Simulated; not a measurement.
**MoPbO4: further runs on the relaxed cell**

The task, for MoPbO4: compare with the cell as listed and compute the optical spectrum.

Computed with an electronic-structure code (DFT PBE+D3(BJ), scalar-relativistic, plane waves, PAW, unless a step's input says otherwise).

### 1 The starting structure

It takes space group I4_1/a (No. 88, tetragonal). Conventional cell: a = 5.463 Å, b = 5.463 Å, c = 12.154 Å, α = 90.00°, β = 90.00°, γ = 90.00°. Around Mo (site symmetry -4) lie 4 O at 1.78 Å. Pb (site symmetry -4) has 8 O at 2.62 to 2.64 Å as nearest neighbours. Around O (site symmetry 1) lie 1 Mo at 1.78 Å.

Coordinates:

```cif
data_structure
_symmetry_space_group_name_H-M 'I4_1/a:1'
_symmetry_Int_Tables_number 88
_cell_length_a 5.4627
_cell_length_b 5.4627
_cell_length_c 12.1536
_cell_angle_alpha 90.000
_cell_angle_beta 90.000
_cell_angle_gamma 90.000
_cell_volume 362.68
loop_
_atom_site_label
_atom_site_type_symbol
_atom_site_symmetry_multiplicity
_atom_site_Wyckoff_symbol
_atom_site_fract_x
_atom_site_fract_y
_atom_site_fract_z
_atom_site_occupancy
Mo1 Mo 4 b 0.50000 0.00000 0.25000 1
Pb1 Pb 4 a 0.00000 0.50000 0.25000 1
O1 O 16 f 0.73470 0.86199 0.16897 1
```

It is the result of an earlier relaxation at this level (volume 15.11 Å³/atom; gap on the mesh: 2.73 eV).

### 2 The cell as listed, for comparison

input.yaml reads:

```yaml
crystal:
  lattice:
    - [-2.7156, 2.7156, 6.05325]
    - [2.7156, -2.7156, 6.05325]
    - [2.7156, 2.7156, -6.05325]
  atoms:
    - { symbol: Mo, position: [0.25, 0.75, 0.5] }
    - { symbol: Mo, position: [0.5, 0.5, 0.0] }
    - { symbol: Pb, position: [0.75, 0.25, 0.5] }
    - { symbol: Pb, position: [0.0, 0.0, 0.0] }
    - { symbol: O, position: [0.0323, 0.9041, 0.5986] }
    - { symbol: O, position: [0.6541, 0.5555, 0.3718] }
    - { symbol: O, position: [0.3055, 0.4337, 0.4014] }
    - { symbol: O, position: [0.1837, 0.2823, 0.6282] }
    - { symbol: O, position: [0.7177, 0.3459, 0.9014] }
    - { symbol: O, position: [0.0959, 0.6945, 0.1282] }
    - { symbol: O, position: [0.4445, 0.8163, 0.0986] }
    - { symbol: O, position: [0.5663, 0.9677, 0.8718] }
basis:
  ecutwfc: 420
kpoints:
  mp_grid: { grid: [6, 6, 6] }
hamiltonian:
  xc: pbe
  dispersion: d3bj
scf:
  occupations: { method: gaussian, width: 0.02 }
output:
  forces: true
  stress: true
  eigenvalues: true
  populations: true
```

Started as:

```sh
dft run input.yaml --threads 2 --pin off --max-ram 5120MiB --backend cpu --events-out ev --progress --plain --runs-dir out
```

The log of the run (excerpt; [...] marks lines left out):

```text
[...]
SCF converged after 7 iterations
Free energy (F): -38269.230602 eV
[...]
E sigma→0 (E₀):  -38269.230602 eV
Fermi energy:    8.814912 eV
[...]
--- Forces (eV/Å), atoms counted from 1 ---
  atom   1  Mo     0.00000000     0.00000000     0.00000000
  atom   2  Mo     0.00000000    -0.00000000     0.00000000
  atom   3  Pb     0.00000000     0.00000000     0.00000000
  atom   4  Pb     0.00000000    -0.00000000     0.00000000
  atom   5  O      0.26492806    -0.17270329    -0.19916042
  atom   6  O      0.17270329     0.26492806    -0.19916042
  atom   7  O     -0.26492806     0.17270329    -0.19916042
  atom   8  O     -0.17270329    -0.26492806    -0.19916042
[...]
--- Stress (GPa, compression-positive) ---
        2.654769       0.000000       0.000000
       -0.000000       2.654769       0.000000
       -0.000000       0.000000       2.326860
  P = ⅓ Tr σ = 2.5455 GPa (25.455 kbar)
--- Band table (eV; the first three rows and the last of 36) ---
[...]
--- Löwdin populations: 12 sites ---
  site symbol       q [e]
     0     Mo     12.3921
     1     Mo     12.3921
     2     Pb     12.9427
     3     Pb     12.9427
     4      O      6.6049
     5      O      6.6049
     6      O      6.6049
     7      O      6.6049
     8      O      6.6049
     9      O      6.6049
    10      O      6.6049
    11      O      6.6049
  spilling = 0.004721 (of n_electrons = 104.000000)
```

Run time: 11 s. Hardware: 2 threads of Intel Xeon Platinum 8488C (Sapphire Rapids), shared host; peak memory 0.75 GiB.

Site by site:

```tsv
atom	Löwdin electrons
Mo1	12.39
Mo2	12.39
Pb3	12.94
Pb4	12.94
O5	6.60
O6	6.60
O7	6.60
O8	6.60
O9	6.60
O10	6.60
O11	6.60
O12	6.60
```

The Löwdin counts miss 0.49 of the 104 electrons, which the atomic orbitals do not span, so they are no charges.

### 3 Variant: hubbard.sites [{species: Mo, l: d, u_eff: 2.0}], hubbard.double_counting fll, occupations.method methfessel_paxton, occupations.width 0.025

input.yaml, as its differences from that of step 2:

```diff
@@ -25,8 +25,8 @@
   dispersion: d3bj
+  hubbard: { sites: [{ species: Mo, l: d, u_eff: 2.0 }], double_counting: fll }
 scf:
-  occupations: { method: gaussian, width: 0.02 }
+  occupations: { method: methfessel_paxton, width: 0.025 }
 output:
   forces: true
+  eigenvalues: true
   stress: true
-  eigenvalues: true
-  populations: true
```

Started as:

```sh
dft run input.yaml --threads 2 --pin off --max-ram 5120MiB --backend cpu --events-out ev --progress --plain --runs-dir out
```

The log of the run (excerpt; [...] marks lines left out):

```text
Warning: RAYON_NUM_THREADS=2 ignored (pool sized by the plan → 2); use --threads N
Mo: projections on atomic orbitals take those of the free atom [Ar 3d10] 4s2 4p6 4d5 5s1, of charge +0.00 (hamiltonian.pseudopotentials.projection_atoms); the dataset's partial waves leave at most 6.0e-6 of an orbital's norm unspanned inside its sphere
Pb: projections on atomic orbitals take those of the free atom [Xe 4f14] 5d10 6s2 6p2, of charge +0.00 (hamiltonian.pseudopotentials.projection_atoms); the dataset's partial waves leave at most 2.1e-5 of an orbital's norm unspanned inside its sphere
O: projections on atomic orbitals take those of the free atom [He] 2s2 2p4, of charge +0.00 (hamiltonian.pseudopotentials.projection_atoms); the dataset's partial waves leave at most 1.9e-8 of an orbital's norm unspanned inside its sphere
[...]
Pseudopotentials: kind: paw
[...]
Step filling:    the computed levels leave a gap of 2.7786 eV = 111.1 smearing widths at the electron count; against every level under it full and every level over it empty, smearing changes F+E_penalty+E_count by +0.00e0 meV and its σ→0 estimate by +0.00e0 meV
[...]
--- Forces (eV/Å), atoms counted from 1 ---
  atom   1  Mo     0.00000000    -0.00000000     0.00000000
  atom   2  Mo     0.00000000     0.00000000     0.00000000
  atom   3  Pb     0.00000000    -0.00000000     0.00000000
  atom   4  Pb     0.00000000    -0.00000000     0.00000000
  atom   5  O      0.27457269    -0.18316455    -0.20847987
  atom   6  O      0.18316455     0.27457269    -0.20847987
  atom   7  O     -0.27457269     0.18316455    -0.20847987
  atom   8  O     -0.18316455    -0.27457269    -0.20847987
[...]
--- Stress (GPa, compression-positive) ---
        2.764307      -0.000000      -0.000000
        0.000000       2.764307       0.000000
        0.000000       0.000000       2.399341
  P = ⅓ Tr σ = 2.6427 GPa (26.427 kbar)
--- Band table (eV; the first three rows and the last of 36) ---
[...]
Occupation matrices written to <dir>
```

It took 13 s on 2 threads of Intel Xeon Platinum 8488C (Sapphire Rapids), shared host; peak memory 0.98 GiB.

```tsv
run	ending	energy change	pressure (GPa)	gap (eV)	force (eV/Å)	cycles	time
step 2	converged	0	2.5	2.76	0.37	7	11 s
variant	converged	+402.3 meV/atom (σ→0) (U changed: no physical gain or loss)	2.6	2.78	0.39	9	13 s
```

Changing the Hubbard U and smearing moves the energy by +402.3 meV/atom (σ→0 values), and the gap on the mesh goes from 2.76 to 2.78 eV. The U term adds an energy of its own, so the shift says nothing about which run is better. Cost: 9 SCF cycles against 7.

### 4 Atoms relaxed in the listed cell

input.yaml, as its differences from that of step 2:

```diff
@@ -31,2 +31,5 @@
   eigenvalues: true
-  populations: true
+relax:
+  adjacent_minimum: "off"
+  f_tol: 0.01
+  max_steps: 40
```

Started as:

```sh
dft run input.yaml --threads 2 --pin off --max-ram 5120MiB --backend cpu --events-out ev --progress --plain --runs-dir out
```

The log of the run (excerpt; [...] marks lines left out):

```text
[...]
relax step   4: F+E_penalty+E_count = -38269.24468957 eV  Δ(F+E_penalty+E_count) = -2.029e-4 eV  max|allowed force component| = 1.238e-3 eV/Å  Δτ_max = 0.0047 Å  (5 SCF iters, accepted)
SCF converged after 5 iterations
Free energy (F): -38269.244690 eV
[...]
E sigma→0 (E₀):  -38269.244690 eV
Fermi energy:    8.797799 eV
[...]
--- Forces (eV/Å), atoms counted from 1 ---
  atom   1  Mo     0.00000000    -0.00000000     0.00000000
  atom   2  Mo     0.00000000     0.00000000     0.00000000
  atom   3  Pb     0.00000000    -0.00000000     0.00000000
  atom   4  Pb     0.00000000    -0.00000000     0.00000000
  atom   5  O     -0.00039874     0.00011182     0.00123817
  atom   6  O     -0.00011182    -0.00039874     0.00123817
  atom   7  O      0.00039874    -0.00011182     0.00123817
  atom   8  O      0.00011182     0.00039874     0.00123817
[...]
  atoms:
    - { symbol: Mo, position: [0.25000000000000006, 0.75, 0.5] }
    - { symbol: Mo, position: [0.5, 0.5, -9.315823645355886e-20] }
    - { symbol: Pb, position: [0.75, 0.25000000000000006, 0.5] }
    - { symbol: Pb, position: [-1.2077114438315843e-19, -2.761290792960011e-20, -9.315823645355941e-20] }
    - { symbol: O, position: [0.028788286354397175, 0.90366166595886, 0.5952456871466096] }
    - { symbol: O, position: [0.65366166595886, 0.5584159788122504, 0.3748733796044629] }
    - { symbol: O, position: [0.30841597881225036, 0.43354259920778765, 0.4047543128533905] }
    - { symbol: O, position: [0.1835425992077876, 0.2787882863543972, 0.6251266203955372] }
    - { symbol: O, position: [0.7212117136456028, 0.34633833404114, 0.9047543128533904] }
    - { symbol: O, position: [0.09633833404114, 0.6915840211877495, 0.12512662039553712] }
    - { symbol: O, position: [0.44158402118774964, 0.8164574007922125, 0.09524568714660955] }
    - { symbol: O, position: [0.5664574007922123, 0.9712117136456027, 0.8748733796044628] }
```

Wall time 36 s (2 threads of Intel Xeon Platinum 8488C (Sapphire Rapids), shared host); peak memory 0.75 GiB.

[end of part 1 of 2]
